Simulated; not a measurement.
**H4OSSb+ (SMILES [SH2+][O][SbH2]): functionals against CCSD(T) at one geometry**

A test off equilibrium: a structure displaced at random from a GFN2-xTB minimum is computed at several levels, and each is set against CCSD(T).

Method: single points in def2-TZVPP; program: unnamed code, Gaussian basis.

Correlated methods freeze the cores. Filled d shells of the heavier atoms are correlated. Core potentials replace the inner electrons past krypton, and spin-orbit coupling is left out.

### Step 1. Where the work starts

SMILES `[SH2+][O][SbH2]`, 7 atoms, charge 1, spin multiplicity 1.

Atoms are counted from 1 here; the program's logs count them from 0.

Bond lengths: S1–O2 1.578 Å, S1–H4 1.315 Å, S1–H5 1.430 Å, O2–Sb3 2.220 Å, Sb3–H6 1.608 Å, Sb3–H7 1.819 Å. Angles: O2–S1–H4 97.6°, O2–S1–H5 103.1°, H4–S1–H5 96.8°, S1–O2–Sb3 137.4°, O2–Sb3–H6 79.9°, O2–Sb3–H7 84.8°, H6–Sb3–H7 88.6°.

Geometry (Å):

```xyz
7
charge 1, multiplicity 1
S    -0.94120    0.26550   -1.32260
O    -0.18750    0.19550    0.06220
Sb    1.90060    0.36510    0.79770
H    -1.70440   -0.79240   -1.15800
H    -1.95660    1.24550   -1.08860
H     1.14370    0.02230    2.17430
H     1.99240   -1.41890    0.45430
```

### Step 2. CCSD(T)/def2-TZVPP

The input, run/in.yaml:

```yaml
crystal:
  periodic: [false, false, false]
  atoms:
    - {symbol: S, position_ang: [-0.941200, 0.265500, -1.322600]}
    - {symbol: O, position_ang: [-0.187500, 0.195500, 0.062200]}
    - {symbol: Sb, position_ang: [1.900600, 0.365100, 0.797700]}
    - {symbol: H, position_ang: [-1.704400, -0.792400, -1.158000]}
    - {symbol: H, position_ang: [-1.956600, 1.245500, -1.088600]}
    - {symbol: H, position_ang: [1.143700, 0.022300, 2.174300]}
    - {symbol: H, position_ang: [1.992400, -1.418900, 0.454300]}
basis:
  gaussian: {orbitals: def2-TZVPP}
total_charge: 1
correlation: {method: ccsd_t}
output: {forces: true}
```

The command line of these runs was not kept.

Standard output, cut to the lines that bear on the results:

```text
Functional definition: HF
  name "HF"
  cite "Fock, Z. Phys. 61, 126 (1930) doi:10.1007/BF01340294"
  parent pbe
[...]
1202 factors; integrals over basis functions are off by at most 1.0e-3 eV
[...]
mean field -19421.09240803 eV, -713.7119819057 hartree, gradient 1.2e-6 eV, S^2 0.000000; 0 other end points of the search recorded, 0 dependent functions left out
10 core orbitals not correlated: weight in the atoms' cores, before any rotation towards them, 1.000 or more for the frozen orbitals, at most 0.000 for the correlated occupied ones
reference -19421.09240803 eV, -713.7119819057 hartree; 15, 15 occupied and 154, 154 virtual orbitals, 1202 factors
second order -20.73009767 eV of doubles, -0.00000000 eV of singles
cycle   1  -20.62628979 eV  change    1.0e-1 eV  update   1.2e-1
[...]
cycle  12  -21.35962650 eV  change   -1.6e-5 eV  update   6.6e-6
perturbative correction -0.75586314 eV, -0.0277774579 hartree
[...]
working
working
working
Total energy: -19443.20789767 eV, -714.5247111596 hartree
Atom 0 at    -0.941200     0.265500    -1.322600 Å, force     0.692974     1.596598     1.231524 eV/Å
Atom 1 at    -0.187500     0.195500     0.062200 Å, force     0.092689     0.386539    -0.570602 eV/Å
Atom 2 at     1.900600     0.365100     0.797700 Å, force    -0.320947    -1.377057    -2.020325 eV/Å
Atom 3 at    -1.704400    -0.792400    -1.158000 Å, force    -0.937211    -0.577420    -0.098712 eV/Å
Atom 4 at    -1.956600     1.245500    -1.088600 Å, force     0.895387    -1.217775    -0.199093 eV/Å
Atom 5 at     1.143700     0.022300     2.174300 Å, force    -0.567067    -0.214391     1.403729 eV/Å
Atom 6 at     1.992400    -1.418900     0.454300 Å, force     0.144175     1.403505     0.253478 eV/Å
Dipole moment:    -0.850055     0.031464    -0.614030 e Å
```

It took 4.4 min on 4 threads, shared host; peak memory 3.5 GiB.

### Step 3. PBE0-D4/def2-TZVPP

Changes to run/in.yaml since step 2:

```diff
@@ -13,3 +13,3 @@
 total_charge: 1
-correlation: {method: ccsd_t}
-output: {forces: true}
+hamiltonian: {xc: pbe0, dispersion: d4}
+output: {forces: true, orbitals: {seedname: orbitals}}
```

The log in run was not kept; the run's report gives a total energy of -19471.738403 eV.

It took 2.4 s on 4 threads, shared host; peak memory 0.39 GiB.

### Step 4. wB97M-V/def2-TZVPP

Changes to run/in.yaml since step 3:

```diff
@@ -13,3 +13,3 @@
 total_charge: 1
-hamiltonian: {xc: pbe0, dispersion: d4}
-output: {forces: true, orbitals: {seedname: orbitals}}
+hamiltonian: {xc: {name: wB97M-V}}
+output: {forces: true}
```

The log in run was not kept; the run's report gives a total energy of -19474.968139 eV.

Wall time 7 s (4 threads, shared host); peak memory 0.5 GiB.

### Step 5. r2SCAN-D4/def2-TZVPP

Changes to run/in.yaml since step 4:

```diff
@@ -13,3 +13,3 @@
 total_charge: 1
-hamiltonian: {xc: {name: wB97M-V}}
+hamiltonian: {xc: r2scan, dispersion: d4}
 output: {forces: true}
```

Standard output, cut to the lines that bear on the results:

```text
Functional definition: r2SCAN
  name "r2SCAN"
  cite "Furness, Kaplan, Ning, Perdew & Sun, J. Phys. Chem. Lett. 11, 8208 (2020) doi:10.1021/acs.jpclett.0c02405"
  cite "Furness, Kaplan, Ning, Perdew & Sun, J. Phys. Chem. Lett. 11, 9248 (2020) doi:10.1021/acs.jpclett.0c03077"
  parent r2scan
[...]
1054 factors; their error is unknown
[...]
mean field -19478.29923605 eV, -715.8142940593 hartree, gradient 2.1e-5 eV, S^2 0.000000; 0 other end points of the search recorded, 0 dependent functions left out
[...]
reference -19478.29924929 eV, -715.8142945461 hartree; 25, 25 occupied and 154, 154 virtual orbitals, 1054 factors
Total energy: -19478.32818142 eV, -715.8153577823 hartree
Atom 0 at    -0.941200     0.265500    -1.322600 Å, force     1.048228     1.646511     1.125036 eV/Å
Atom 1 at    -0.187500     0.195500     0.062200 Å, force    -0.052735     0.342907    -0.572869 eV/Å
Atom 2 at     1.900600     0.365100     0.797700 Å, force    -0.105191    -1.140187    -2.165749 eV/Å
Atom 3 at    -1.704400    -0.792400    -1.158000 Å, force    -1.072554    -0.734042    -0.039562 eV/Å
Atom 4 at    -1.956600     1.245500    -1.088600 Å, force     0.718718    -1.085048    -0.156729 eV/Å
Atom 5 at     1.143700     0.022300     2.174300 Å, force    -0.667469    -0.292753     1.553082 eV/Å
Atom 6 at     1.992400    -1.418900     0.454300 Å, force     0.131002     1.262611     0.256791 eV/Å
Dipole moment:    -0.874502     0.029851    -0.601718 e Å
```

Run time: 3.1 s. Hardware: 4 threads, shared host; peak memory 0.22 GiB.

### Step 6. PBE-D4/def2-TZVPP

Changes to run/in.yaml since step 5:

```diff
@@ -13,3 +13,3 @@
 total_charge: 1
-hamiltonian: {xc: r2scan, dispersion: d4}
+hamiltonian: {xc: pbe, dispersion: d4}
 output: {forces: true}
```

The log in run was not kept; the run's report gives a total energy of -19470.766229 eV.

Run time: 1.6 s. Hardware: 4 threads, shared host; peak memory 0.19 GiB.

### Step 7. r2SCANh-D4/def2-TZVPP

Changes to run/in.yaml since step 6:

```diff
@@ -13,3 +13,3 @@
 total_charge: 1
-hamiltonian: {xc: pbe, dispersion: d4}
+hamiltonian: {xc: {name: r2SCANh}, dispersion: d4}
 output: {forces: true}
```

The log in run was not kept; the run's report gives a total energy of -19477.733323 eV.

Wall time 3.5 s (4 threads, shared host); peak memory 0.4 GiB.

### Step 8. LC-wPBE/def2-TZVPP

Changes to run/in.yaml since step 7:

```diff
@@ -13,3 +13,3 @@
 total_charge: 1
-hamiltonian: {xc: {name: r2SCANh}, dispersion: d4}
+hamiltonian: {xc: {name: LC-wPBE}}
 output: {forces: true}
```

The log in run was not kept; the run's report gives a total energy of -19474.038331 eV.

Wall time 2 s (4 threads, shared host); peak memory 0.25 GiB.

### Step 9. The levels compared

```tsv
method	RMS force component (eV/Å)	RMS error against CCSD(T) (eV/Å)	angle to CCSD(T) forces (°)
CCSD(T)	0.952	reference	reference
PBE0-D4	1.013	0.164	8.9
wB97M-V	0.993	0.101	5.5
r2SCAN-D4	0.965	0.145	8.7
PBE-D4	0.952	0.329	19.9
r2SCANh-D4	0.992	0.120	6.7
LC-wPBE	1.076	0.224	10.6
```

Energy less the free neutral atoms in their ground states at the same level (atoms from separate runs):

```tsv
method	rung	energy less atoms (kJ/mol)	from CCSD(T) (kJ/mol)
PBE-D4	GGA	-1007.0	-115.4
r2SCAN-D4	meta-GGA	-953.5	-61.9
PBE0-D4	hybrid	-929.1	-37.5
r2SCANh-D4	hybrid	-927.1	-35.5
LC-wPBE	range-separated hybrid	-891.2	+0.4
wB97M-V	range-separated hybrid	-966.8	-75.2
Hartree-Fock	wavefunction	-309.4	+582.2
MP2	wavefunction	-882.2	+9.4
CCSD	wavefunction	-854.5	+37.1
CCSD(T)	wavefunction	-891.6	0
```

What each level took, beside its miss in the forces (shared host):

```tsv
method	time	RMS force error (eV/Å)
CCSD(T)	4.4 min	0
PBE0-D4	2.4 s	0.164
wB97M-V	7 s	0.101
r2SCAN-D4	3.1 s	0.145
PBE-D4	1.6 s	0.329
r2SCANh-D4	3.5 s	0.120
LC-wPBE	2 s	0.224
```

### Step 10. What came out

| quantity | value |
| --- | --- |
| energy less free atoms, CCSD(T)/def2-TZVPP | -891.6 kJ/mol |
| RMS force component | 0.952 to 1.076 eV/Å over the methods |
| RMS force error | PBE0-D4 0.164, wB97M-V 0.101, r2SCAN-D4 0.145, PBE-D4 0.329, r2SCANh-D4 0.120, LC-wPBE 0.224 eV/Å |
| HOMO and LUMO, PBE0-D4 | -12.63 and -7.51 eV |
| T1 diagnostic | 0.015 |

**Reading.** Against CCSD(T) the functionals' energies less atoms differ by -115.4 to +0.4 kJ/mol, PBE-D4 by -115.4 kJ/mol. CCSD(T) in triple zeta still lacks some correlation energy of the bonds, so part of these gaps is its own basis error and they don't rank the functionals. The forces of wB97M-V come nearest to CCSD(T), those of PBE-D4 are farthest. Frozen-core CCSD(T) forces in triple zeta carry basis errors of their own, and this is one geometry, so small gaps rank nothing.
